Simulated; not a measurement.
# GeHO (doublet): trial inputs and their diagnosis at distance Ge1–O2 = 4.439 Å

3 inputs are run for GeHO (doublet) as typed; the log has to tell whether the result can be used and what must change.

Method: the settings change from run to run; program: unnamed code, Gaussian basis.

36 further runs of the same task are left out: 13 for a known fault of the program, 19 that didn't finish, 4 set aside as unsound or not needed.

## 1. What is computed

The geometry derives from a PBE0/def2-TZVP stationary point (not a proven minimum). One bond is set to the value named and the two fragments are kept rigid. No spin-orbit coupling is included. The filled d shell of Ge may be among the frozen orbitals whatever the setting's name suggests; the logs give the count.

3 atoms, charge 0, spin multiplicity 2.

Atoms are counted from 1 here; the program's logs count them from 0.

Bond lengths: Ge1–H3 1.599 Å.

## 2. Attempt 1

The input, in.yaml:

```yaml
crystal:
  periodic: [false, false, false]
  atoms:
    - {symbol: Ge, position_ang: [0.000000, 0.074854, -3.196375]}
    - {symbol: O, position_ang: [0.000000, -0.225146, -3.196375]}
    - {symbol: H, position_ang: [0.000000, 0.820688, 1.969230]}
basis:
  gaussian: {orbitals: cc-pVDZ}
magnetization: {spin_polarized: false, initial_magnetization: 1}
correlation: {method: fic_mrcisd_q, electrons: outside_noble_gas, active_space: {window: {electrons: 5, orbitals: 3}, states: [{multiplicity: 2, weights: [0.5, 0.5]}]}}
```

Run with:

```console
> dft run in.yaml --threads 1 --pin off --events-out ev --progress --plain --max-ram 2393MiB
```

What it wrote, cut to the lines that bear on the results:

```text
Functional definition: HF
  name "HF"
  cite "Fock, Z. Phys. 61, 126 (1930) doi:10.1007/BF01340294"
  parent pbe
[...]
791 factors; integrals over basis functions are off by at most 1.9e-7 eV
[...]
a density is far from that of the atoms, so the factors are made again for it
886 factors; integrals over basis functions are off by at most 1.9e-7 eV
[...]
mean field -56115.69320473 eV, -2062.2136886910 hartree, gradient 3.9e-6 eV, S^2 0.750000; 2 other end points of the search recorded, 0 dependent functions left out
reference -56115.69320473 eV, -2062.2136886910 hartree; 21, 20 occupied and 25, 26 virtual orbitals, 886 factors
state -56115.19580810 eV, -2062.1954097018 hartree
state -56110.59506795 eV, -2062.0263356200 hartree
contracted CI cycle   1: correlation 0.00000000 eV, 0.0000000000 hartree, residual 1.97e1 eV
contracted CI cycle   2: correlation -4.01743918 eV, -0.1476381666 hartree, residual 2.45e0 eV
contracted CI cycle   3: correlation -4.12854967 eV, -0.1517214018 hartree, residual 6.62e-1 eV
contracted CI cycle   4: correlation -4.13628225 eV, -0.1520055691 hartree, residual 1.79e-1 eV
contracted CI cycle   5: correlation -4.13701529 eV, -0.1520325077 hartree, residual 5.55e-2 eV
contracted CI cycle   6: correlation -4.13706127 eV, -0.1520341975 hartree, residual 1.40e-2 eV
contracted CI cycle   7: correlation -4.13706483 eV, -0.1520343282 hartree, residual 4.17e-3 eV
contracted CI cycle   8: correlation -4.13706510 eV, -0.1520343381 hartree, residual 1.09e-3 eV
contracted CI cycle   9: correlation -4.13706512 eV, -0.1520343388 hartree, residual 2.78e-4 eV
state -56115.19580810 eV, -2062.1954097018 hartree; corrected -56119.65575792 eV, -2062.3593098345 hartree
contracted CI cycle   1: correlation 0.00000000 eV, 0.0000000000 hartree, residual 1.98e1 eV
contracted CI cycle   2: correlation -3.87400768 eV, -0.1423671563 hartree, residual 2.25e0 eV
contracted CI cycle   3: correlation -3.96132772 eV, -0.1455761087 hartree, residual 5.77e-1 eV
contracted CI cycle   4: correlation -3.96721611 eV, -0.1457925028 hartree, residual 1.76e-1 eV
contracted CI cycle   5: correlation -3.96784025 eV, -0.1458154395 hartree, residual 6.58e-2 eV
contracted CI cycle   6: correlation -3.96799878 eV, -0.1458212657 hartree, residual 3.94e-2 eV
contracted CI cycle   7: correlation -3.96803028 eV, -0.1458224230 hartree, residual 1.23e-2 eV
contracted CI cycle   8: correlation -3.96803303 eV, -0.1458225242 hartree, residual 3.63e-3 eV
contracted CI cycle   9: correlation -3.96803331 eV, -0.1458225344 hartree, residual 1.27e-3 eV
contracted CI cycle  10: correlation -3.96803334 eV, -0.1458225357 hartree, residual 4.86e-4 eV
contracted CI cycle  11: correlation -3.96803335 eV, -0.1458225358 hartree, residual 1.83e-4 eV
state -56110.59506795 eV, -2062.0263356200 hartree; corrected -56114.85712163 eV, -2062.1829632036 hartree
WARN: 1 active orbitals are nearly empty or full. The corrections depend on them more than the energy does, and are more stable in an active space without them
Total energy: -56117.25643977 eV, -2062.2711365191 hartree
```

Wall time 3 s (1 thread of Arm Neoverse V2, shared host).

**Diagnosis.** The run converged, which proves nothing about the input. One atom lies on top of another. The shortest distance is 0.30 Å, against 1.60 Å in the geometry of step 1. Its energy belongs to another geometry. Cure: restore its position.

## 3. Attempt 2

The input, in.yaml:

```yaml
crystal:
  periodic: [false, false, false]
  atoms:
    - {symbol: Ge, position_ang: [0.000000, -0.595542, 1.227145]}
    - {symbol: O, position_ang: [0.000000, -0.225146, -3.196375]}
    - {symbol: H, position_ang: [0.000000, 0.820688, 1.969230]}
basis:
  gaussian: {orbitals: cc-pVDZ}
magnetization: {spin_polarized: false, initial_magnetization: 9}
correlation: {method: ccsd, electrons: outside_noble_gas}
scf: {lower_state_search: full}
```

Launched as before.

What it wrote, cut to the lines that bear on the results:

```text
Functional definition: HF
  name "HF"
  cite "Fock, Z. Phys. 61, 126 (1930) doi:10.1007/BF01340294"
  parent pbe
[...]
502 factors; integrals over basis functions are off by at most 9.5e-4 eV
[...]
mean field -58496.23322200 eV, -2149.6969207375 hartree, gradient 1.9e-6 eV, S^2 24.750000; 9 other end points of the search recorded, 0 dependent functions left out
[...]
determinant -58496.23322200 eV, -2149.6969207375 hartree, with singles and doubles -58499.43116265 eV, -2149.8144428888 hartree
determinant -58494.59389361 eV, -2149.6366765305 hartree, with singles and doubles -58497.76142760 eV, -2149.7530812573 hartree
determinant -58493.35129000 eV, -2149.5910116900 hartree, with singles and doubles -58496.42193217 eV, -2149.7038557085 hartree
15 core orbitals not correlated, not the lowest: weight in the atoms' cores, before any rotation towards them, 0.999 or more for the frozen orbitals, at most 0.000 for the correlated occupied ones
reference -58496.23322200 eV, -2149.6969207375 hartree; 10, 1 occupied and 21, 30 virtual orbitals, 502 factors
second order -2.49298601 eV of doubles, -0.07943089 eV of singles
cycle   1  -3.19840833 eV  change   -4.7e-4 eV  update   6.4e-4
[...]
cycle   7  -3.19865666 eV  change   -3.7e-6 eV  update   3.3e-6
Total energy: -58499.43187866 eV, -2149.8144692016 hartree
```

Run time: 2.8 s. Hardware: 1 thread of Arm Neoverse V2, shared host.

Diagnosis: The run converged, which proves nothing about the input. Far too many unpaired electrons are asked for. Its energy belongs to the state of multiplicity 10, not to the doublet that was meant. To mend it, set initial_magnetization to that of the wanted state.

## 4. Attempt 3

The input, in.yaml:

```yaml
crystal:
  periodic: [false, false, false]
  atoms:
    - {symbol: Ge, position_ang: [0.000000, -0.595542, 1.227145]}
    - {symbol: O, position_ang: [0.000000, -0.225146, -3.196375]}
    - {symbol: H, position_ang: [0.000000, 0.820688, 1.969230]}
basis:
  gaussian: {orbitals: cc-pVDZ}
magnetization: {spin_polarized: false, initial_magnetization: 1}
correlation: {method: fic_mrcisd_q, electrons: outside_noble_gas, active_space: {window: {electrons: 3, orbitals: 3}, states: [{multiplicity: 2, weights: [0]}]}}
```

The command is unchanged.

What it wrote:

```text
Error: set 0 asks for 1 states and needs as many positive weights; it has [0.0]
```

Run time: 0.03 s. Hardware: 1 thread of Arm Neoverse V2, shared host.

**Diagnosis.** The run was refused. The list of states asked for (weights, spin or count) can't be met. Fix: mend what the message names.

## 5. Summary

```
attempt                  level      ended                                                               cause    time
      1  MRCISD+Q(5,3)/cc-pVDZ  converged                                     one atom lies on top of another     3 s
      2   CCSD on ROHF/cc-pVDZ  converged                       far too many unpaired electrons are asked for   2.8 s
      3  MRCISD+Q(3,3)/cc-pVDZ    refused  the list of states asked for (weights, spin or count) can't be met  0.03 s
```

2 converged, 1 refused. The input that converges on a wrong geometry or spin is the dangerous one: no error points at it, so geometry and ⟨S²⟩ have to be checked.
